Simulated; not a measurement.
# Ca2NF: ab initio molecular dynamics

Aim: for Ca2NF, run short molecular dynamics at set temperatures.

Method: DFT PBE, scalar-relativistic, plane waves, PAW.

## (1) Starting point

Symmetry: I4_1/amd, No. 141, tetragonal system. Conventional cell: a = 4.919 Å, b = 4.919 Å, c = 10.403 Å, α = 90.00°, β = 90.00°, γ = 90.00°. Ca (site symmetry 2mm) is surrounded by 3 N at 2.37 to 2.47 Å and 3 F at 2.47 to 2.83 Å. N (site symmetry -4m2) has 6 Ca at 2.37 to 2.47 Å as nearest neighbours. Around F (site symmetry -4m2) lie 6 Ca at 2.47 to 2.83 Å.

Structure file:

```
Ca N F
1.0
    -2.45945    2.45945    5.20139
     2.45945   -2.45945    5.20139
     2.45945    2.45945   -5.20139
Ca N F
4 2 2
Direct
  0.27209 0.27209 0.00000
  0.02209 0.52209 0.50000
  0.72791 0.72791 0.00000
  0.47791 0.97791 0.50000
  0.50000 0.50000 0.00000
  0.25000 0.75000 0.50000
  0.75000 0.25000 0.50000
  0.00000 0.00000 0.00000
```

The structure comes from the Materials Project (structure only).

## (2) Probe: one point at the start

File input.yaml:

```yaml
crystal:
  lattice:
    - [-2.459446, 2.459446, 5.201395]
    - [2.459446, -2.459446, 5.201395]
    - [2.459446, 2.459446, -5.201395]
  atoms:
    - { symbol: Ca, position: [0.272092, 0.272092, 0.0] }
    - { symbol: Ca, position: [0.022092, 0.522092, 0.5] }
    - { symbol: Ca, position: [0.727908, 0.727908, 0.0] }
    - { symbol: Ca, position: [0.477908, 0.977908, 0.5] }
    - { symbol: "N", position: [0.5, 0.5, 0.0] }
    - { symbol: "N", position: [0.25, 0.75, 0.5] }
    - { symbol: F, position: [0.75, 0.25, 0.5] }
    - { symbol: F, position: [0.0, 0.0, 0.0] }
basis:
  ecutwfc: 420
kpoints:
  mp_grid: { grid: [6, 6, 6] }
hamiltonian:
  xc: pbe
scf:
  occupations: { method: gaussian, width: 0.1 }
output:
  forces: true
  stress: true
  eigenvalues: true
```

On the command line:

```console
$ dft run input.yaml --threads 4 --pin off --max-ram 5120MiB --backend cpu --events-out ev --progress --plain --runs-dir out
```

The log of the run, cut to the lines that bear on the results:

```text
[...]
SCF converged after 7 iterations
Free energy (F): -9662.851347 eV
[...]
E sigma→0 (E₀):  -9662.851347 eV
Fermi energy:    9.040416 eV
[...]
--- Forces (eV/Å), atoms counted from 1 ---
  atom   1  Ca     0.00000000     0.00000000     0.03530124
  atom   2  Ca     0.00000000     0.00000000     0.03530124
  atom   3  Ca    -0.00000000     0.00000000    -0.03530124
  atom   4  Ca     0.00000000     0.00000000    -0.03530124
  atom   5  N      0.00000000    -0.00000000     0.00000000
  atom   6  N      0.00000000    -0.00000000     0.00000000
  atom   7  F      0.00000000     0.00000000     0.00000000
  atom   8  F      0.00000000    -0.00000000     0.00000000
[...]
--- Stress (GPa, compression-positive) ---
       -0.239515       0.000000      -0.000000
        0.000000      -0.239515      -0.000000
        0.000000       0.000000      -0.013933
  P = ⅓ Tr σ = -0.1643 GPa (-1.643 kbar)
--- Band table (eV; the first three rows and the last of 30) ---
[...]
```

It took 1 s on 4 threads of an x86-64 CPU, shared host; peak memory 0.56 GiB.

The cell is taken as given, not relaxed at this level.

## (3) The perfect supercell on the trajectory's mesh

File input.yaml:

```yaml
crystal:
  lattice:
    - [2.459446, -2.459446, 5.201395]
    - [2.459446, -2.459446, -5.201395]
    - [4.918892, 4.918892, 0.0]
  atoms:
    - { symbol: Ca, position: [0.272092, 0.727908, 0.0] }
    - { symbol: Ca, position: [0.772092, 0.227908, 0.5] }
    - { symbol: Ca, position: [0.272092, 0.227908, 0.25] }
    - { symbol: Ca, position: [0.772092, 0.727908, 0.75] }
    - { symbol: Ca, position: [0.727908, 0.272092, 0.0] }
    - { symbol: Ca, position: [0.227908, 0.772092, 0.5] }
    - { symbol: Ca, position: [0.727908, 0.772092, 0.25] }
    - { symbol: Ca, position: [0.227908, 0.272092, 0.75] }
    - { symbol: "N", position: [0.5, 0.5, 0.0] }
    - { symbol: "N", position: [0.0, 0.0, 0.5] }
    - { symbol: "N", position: [0.5, 0.0, 0.25] }
    - { symbol: "N", position: [0.0, 0.5, 0.75] }
    - { symbol: F, position: [0.0, 0.5, 0.25] }
    - { symbol: F, position: [0.5, 0.0, 0.75] }
    - { symbol: F, position: [0.0, 0.0, 0.0] }
    - { symbol: F, position: [0.5, 0.5, 0.5] }
  symmetry: { detect: false }
basis:
  ecutwfc: 420
kpoints:
  mp_grid: { grid: [2, 2, 2], shift: [0.5, 0.5, 0.5] }
hamiltonian:
  xc: pbe
scf:
  occupations: { method: gaussian, width: 0.1 }
output:
  forces: true
  stress: true
  eigenvalues: true
```

On the command line:

```console
$ dft run input.yaml --threads 4 --pin off --max-ram 5120MiB --backend cpu --events-out ev --progress --plain --runs-dir out
```

The log of the run, cut to the lines that bear on the results:

```text
Warning: RAYON_NUM_THREADS=4 ignored (pool sized by the plan → 4); use --threads N
[...]
Pseudopotentials: kind: paw
Pseudopotential: Ca, paw, valence charge 10, recommended cutoff 420 eV (normal), Ca.paw
Pseudopotential: N, paw, valence charge 5, recommended cutoff 420 eV (normal), N.paw
Pseudopotential: F, paw, valence charge 7, recommended cutoff 420 eV (normal), F.paw
Functional definition: PBE
[...]
Crystal: 16 atoms, lattice volume = 251.701 Å³
Basis set: ecut = 420 eV, 4969 PW (Γ), exchange–correlation on 90×90×96 points (8 copies of the dense FFT grid, shifted against one another)
Bands: 80, of which v1, the nominal top of the filled ones, is band 64 counted from 1 (63 counted from 0)
Symmetry: 1 space group operations
k-points: 4 of 8 (time reversal used)
[...]
SCF iter   1: F=—  HF=-19325.716962 eV  |F-HF|=—  |Δ(HF+E_count)|=         —  Δρ=1.61e-3  dr2=5.32e-3  ethr=1.77e-3  ⟨swp⟩=11.2  Hψ=1641  notcnv=0
[...]
SCF iter   7: F=-19325.719160 eV  HF=-19325.719160 eV  |F-HF|=8.77e-10  |Δ(HF+E_count)|=   6.62e-7  Δρ=4.80e-6  dr2=4.73e-8  ethr=7.81e-11  ⟨swp⟩=8.0  Hψ=1107  notcnv=0
[...]
SCF converged after 7 iterations
Free energy (F): -19325.719160 eV
[...]
E sigma→0 (E₀):  -19325.719160 eV
Fermi energy:    9.343008 eV
[...]
--- Forces (eV/Å), atoms counted from 1 ---
  atom   1  Ca    -0.00004626    -0.00000235     0.02646488
  atom   2  Ca     0.00004636     0.00000269     0.02645902
  atom   3  Ca    -0.00000596    -0.00000660     0.02640825
  atom   4  Ca     0.00000269     0.00000625     0.02647618
  atom   5  Ca     0.00000258    -0.00005005    -0.02645959
  atom   6  Ca     0.00000081     0.00004906    -0.02645378
  atom   7  Ca    -0.00000688    -0.00000497    -0.02642160
  atom   8  Ca     0.00000676     0.00000436    -0.02647826
[...]
--- Stress (GPa, compression-positive) ---
       -0.233008      -0.015781       0.000001
       -0.015781      -0.233006       0.000000
        0.000001       0.000000      -0.004147
  P = ⅓ Tr σ = -0.1567 GPa (-1.567 kbar)
--- Band table (eV) ---
[...]
```

Wall time 0.92 s (4 threads of an x86-64 CPU, shared host); peak memory 0.67 GiB.

## (4) Dynamics at 2600 K

127 steps of 2 fs with a Langevin thermostat, velocities drawn for 2600 K, at 1.10 times the reference volume.

Changes to input.yaml since step 3:

```diff
@@ -2,5 +2,5 @@
   lattice:
-    - [2.459446, -2.459446, 5.201395]
-    - [2.459446, -2.459446, -5.201395]
-    - [4.918892, 4.918892, 0.0]
+    - [2.5388372008, -2.5388372008, 5.3692966311]
+    - [2.5388372008, -2.5388372008, -5.3692966311]
+    - [5.0776744017, 5.0776744017, 0.0]
   atoms:
@@ -22,3 +22,2 @@
     - { symbol: F, position: [0.5, 0.5, 0.5] }
-  symmetry: { detect: false }
 basis:
@@ -30,3 +29,5 @@
 scf:
-  occupations: { method: gaussian, width: 0.1 }
+  occupations: { method: fermi_dirac, width: 0.2241 }
+  lower_state_search: "off"
+  convergence: { dr2_threshold: 1.0e-07 }
 output:
@@ -34,2 +35,9 @@
   stress: true
-  eigenvalues: true
+md:
+  timestep: 2.0
+  n_steps: 127
+  ensemble: nvt_langevin
+  temperature: 2600.0
+  initial_velocities: maxwell_boltzmann
+  seed: 20066
+  friction: 0.02
```

On the command line:

```console
$ dft run input.yaml --threads 4 --pin off --max-ram 5120MiB --backend cpu --events-out ev --progress --plain --runs-dir out
```

The log of the run, cut to the lines that bear on the results:

```text
Warning: md: disabling space-group detection — thermal motion breaks the input geometry's symmetry, so no spatial operation reduces the k-mesh or symmetrises the density; time reversal is kept, so that k and −k are solved as one point where they differ and the mesh holds both, and exact [...]
Warning: output.stress: scf.convergence.dr2_threshold = 1e-7 eV (the SCF's general default) is looser than the 1.6e-9 eV advised for a printed stress (1e-10 eV for each atom of the cell: 16). What an SCF threshold leaves in a stress goes as its square root, and in the free energy as the [...]
Warning: RAYON_NUM_THREADS=4 ignored (pool sized by the plan → 4); use --threads N
band count auto-derived: 84 (N_el = 128.0; filled up to band 64; 80 by the electrons, moments and atoms)
[...]
[... 5 set-up lines as earlier in the session ...]
[...]
Crystal: 16 atoms, lattice volume = 276.871 Å³
[...]
Bands: 84, of which v1, the nominal top of the filled ones, is band 64 counted from 1 (63 counted from 0)
[... 1 set-up line as earlier in the session ...]
k-points: 4 of 8 (time reversal used)
[...]
SCF iter   1: F=—  HF=-19325.168771 eV  |F-HF|=—  |Δ(HF+E_count)|=         —  Δρ=1.34e-3  dr2=3.96e-3  ethr=1.77e-3  ⟨swp⟩=10.5  Hψ=1732  notcnv=0
[...]
md step     0: t =     0.00 fs  T =  2437.5 K  F+E_penalty+E_count = -19325.17405006 eV  E_kin = 5.041140 eV  P_inst = -4.3249 GPa  (7 SCF iters)
[...]
md step     9: t =    18.00 fs  T =  1458.6 K  F+E_penalty+E_count = -19323.32993274 eV  E_kin = 3.016521 eV  P_inst = -0.8445 GPa  (7 SCF iters)
[...]
md step    18: t =    36.00 fs  T =  1650.2 K  F+E_penalty+E_count = -19322.29668202 eV  E_kin = 3.412798 eV  P_inst = 1.5301 GPa  (7 SCF iters)
[...]
md step    27: t =    54.00 fs  T =  1858.2 K  F+E_penalty+E_count = -19322.75629190 eV  E_kin = 3.843139 eV  P_inst = 1.0779 GPa  (7 SCF iters)
[...]
md step    36: t =    72.00 fs  T =  2286.3 K  F+E_penalty+E_count = -19323.27017246 eV  E_kin = 4.728437 eV  P_inst = 0.2824 GPa  (7 SCF iters)
md step    37: t =    74.00 fs  T =  2491.0 K  F+E_penalty+E_count = -19323.26601256 eV  E_kin = 5.151699 eV  P_inst = 0.4651 GPa  (8 SCF iters)
md step    38: t =    76.00 fs  T =  2295.6 K  F+E_penalty+E_count = -19323.21515272 eV  E_kin = 4.747629 eV  P_inst = 0.4388 GPa  (8 SCF iters)
```

## (5) More of the same log: dynamics (nvt_langevin) at 2600 K, volume x 1.1

Output, continued, cut to the lines that bear on the results:

```text
md step    39: t =    78.00 fs  T =  2084.2 K  F+E_penalty+E_count = -19323.12730989 eV  E_kin = 4.310382 eV  P_inst = 0.4878 GPa  (8 SCF iters)
[...]
md step    61: t =   122.00 fs  T =  2224.7 K  F+E_penalty+E_count = -19322.15937453 eV  E_kin = 4.601135 eV  P_inst = 1.2816 GPa  (8 SCF iters)
[...]
md step    83: t =   166.00 fs  T =  1968.3 K  F+E_penalty+E_count = -19320.20502001 eV  E_kin = 4.070670 eV  P_inst = 6.5693 GPa  (8 SCF iters)
[...]
md step   105: t =   210.00 fs  T =  2416.4 K  F+E_penalty+E_count = -19321.10491197 eV  E_kin = 4.997566 eV  P_inst = 2.6804 GPa  (8 SCF iters)
[...]
md step   126: t =   252.00 fs  T =  1591.8 K  F+E_penalty+E_count = -19321.28681534 eV  E_kin = 3.292117 eV  P_inst = -2.0796 GPa  (5 SCF iters)
[...]
md step   127: t =   254.00 fs  T =  2216.9 K  F+E_penalty+E_count = -19321.44882012 eV  E_kin = 4.584809 eV  P_inst = -1.6802 GPa  (7 SCF iters)
SCF converged after 7 iterations
Free energy (F): -19321.448820 eV
[...]
E sigma→0 (E₀):  -19321.380579 eV
Entropy (-TS):   -0.136483 eV (-8.530 meV/atom)
Fermi energy:    8.285847 eV
[...]
--- Forces (eV/Å), atoms counted from 1 ---
  atom   1  Ca     0.43702274     0.34998280     1.72961680
  atom   2  Ca    -1.54748928     1.10614662    -1.60517213
  atom   3  Ca     0.15412761    -0.39090522     1.80626968
  atom   4  Ca     0.69655396     0.87773576     0.50792557
  atom   5  Ca    -0.48373678     0.40523150    -1.42343560
  atom   6  Ca     0.12189479    -1.27287393     0.45450309
  atom   7  Ca     0.00714072    -0.72446223    -1.17805903
  atom   8  Ca     1.01716509    -1.23497270     0.14289895
[...]
--- Stress (GPa, compression-positive) ---
       -3.154621       0.561068       0.288881
        0.561068      -4.265890      -2.187407
        0.288881      -2.187407      -2.926181
  P = ⅓ Tr σ = -3.4489 GPa (-34.489 kbar)
--- MD trajectory: 127 steps, t = 0.0 → 254.0 fs ---
  final state: T = 2216.9 K   F+E_penalty+E_count = -19321.44882012 eV   E_kin = 4.584809 eV
```

Wall time 2 min (4 threads of an x86-64 CPU, shared host); peak memory 0.8 GiB.

## (6) The trajectory in numbers

One row in 7; energies are changes from the first frame, and the pressure holds the kinetic part:

```tsv
time (fs)	T (K)	potential (meV/atom)	pressure (GPa)
0.0	2438	0.0	-4.3
14.0	2031	74.0	-1.6
28.0	1445	172.3	0.9
42.0	1724	168.2	1.4
56.0	1782	151.2	0.9
70.0	2472	121.0	0.5
84.0	1992	156.8	1.3
98.0	1602	230.3	2.6
112.0	1856	205.8	1.5
126.0	2656	178.3	1.5
140.0	2160	201.5	3.2
154.0	1940	259.5	5.4
168.0	1925	314.7	6.5
182.0	2848	306.7	5.5
196.0	3043	247.5	3.0
210.0	2416	254.3	2.7
224.0	2818	227.7	1.2
238.0	1423	299.5	-0.4
252.0	1592	243.0	-2.1
```

Positions and forces at chosen times:

```xyz
16
Lattice="2.539 -2.539 5.369 2.539 -2.539 -5.369 5.078 5.078 0.000" Properties=species:S:1:pos:R:3:forces:R:3 pbc="T T T" time_fs=170.0 T_K=2100
Ca    2.726   -2.158   -2.451    0.063   -1.330   -1.103
Ca    5.720    0.031    3.262   -1.364   -1.761    0.147
Ca    2.932   -0.491    0.473    0.273    1.395   -1.464
Ca    8.084   -0.037    0.360    0.162   -1.150   -1.542
Ca    2.297   -2.526    2.355    0.491   -0.650    0.801
Ca    5.457   -0.194   -3.005    0.416   -0.405   -1.304
Ca    5.264   -3.020   -0.563    1.034    1.653    0.341
Ca    5.599    2.114   -0.461   -0.184    0.265   -0.349
N     3.126   -2.983   -0.420   -2.029    1.931    2.012
N     3.567    2.798    0.109   -0.553   -1.269    0.785
N     2.442   -0.071    2.677    1.045   -0.593   -1.632
N     5.175    2.889   -2.949    0.866   -0.667    1.940
F     2.749   -0.101   -2.265    0.169    1.633    0.009
F     5.279    2.057    3.312   -0.291    1.402   -0.862
F     0.696    0.057    0.026    0.057   -0.693    0.079
F     5.292   -0.098   -0.936   -0.155    0.239    2.141
16
Lattice="2.539 -2.539 5.369 2.539 -2.539 -5.369 5.078 5.078 0.000" Properties=species:S:1:pos:R:3:forces:R:3 pbc="T T T" time_fs=254.0 T_K=2217
Ca    3.032   -2.741   -3.009    0.437    0.350    1.730
Ca    5.920   -0.544    3.184   -1.547    1.106   -1.605
Ca    3.236   -0.236   -0.046    0.154   -0.391    1.806
Ca    7.831   -0.408   -0.075    0.697    0.878    0.508
Ca    3.101   -2.708    2.634   -0.484    0.405   -1.423
Ca    5.791   -0.245   -3.070    0.122   -1.273    0.455
Ca    5.459   -2.603   -0.060    0.007   -0.724   -1.178
Ca    5.674    2.545   -0.253    1.017   -1.235    0.143
N     3.004   -2.603    0.091    0.092   -0.145    0.445
N     3.177    2.027    0.089    0.397    1.731   -0.620
N     3.299   -0.081    2.851   -0.820   -1.118    0.261
N     5.714    2.139   -2.536    0.495    0.339   -0.468
F     3.344   -0.442   -2.919   -0.558    0.606    0.331
F     5.686    1.754    2.830    0.435    1.185    0.443
F     0.567    0.176    0.122   -0.150   -1.105   -0.397
F     5.720   -0.121    0.432   -0.294   -0.609   -0.429
```

Pair distribution functions g(r) over the second half, up to half the cell's height:

```tsv
r (Å)	Ca-F	Ca-N	F-F	Ca-Ca
1.85	0.0	0.0	0.0	0.0
1.95	0.1	0.0	0.0	0.0
2.05	0.9	0.8	0.0	0.0
2.15	1.9	3.2	0.0	0.0
2.25	2.3	4.2	0.0	0.0
2.35	1.9	4.7	0.0	0.0
2.45	2.7	3.9	0.0	0.0
2.55	2.8	3.2	0.0	0.0
2.65	2.1	1.9	1.0	0.0
2.75	2.0	0.9	1.1	0.0
2.85	1.5	0.9	0.4	0.3
```

(Part 1 of 2 ends here.)
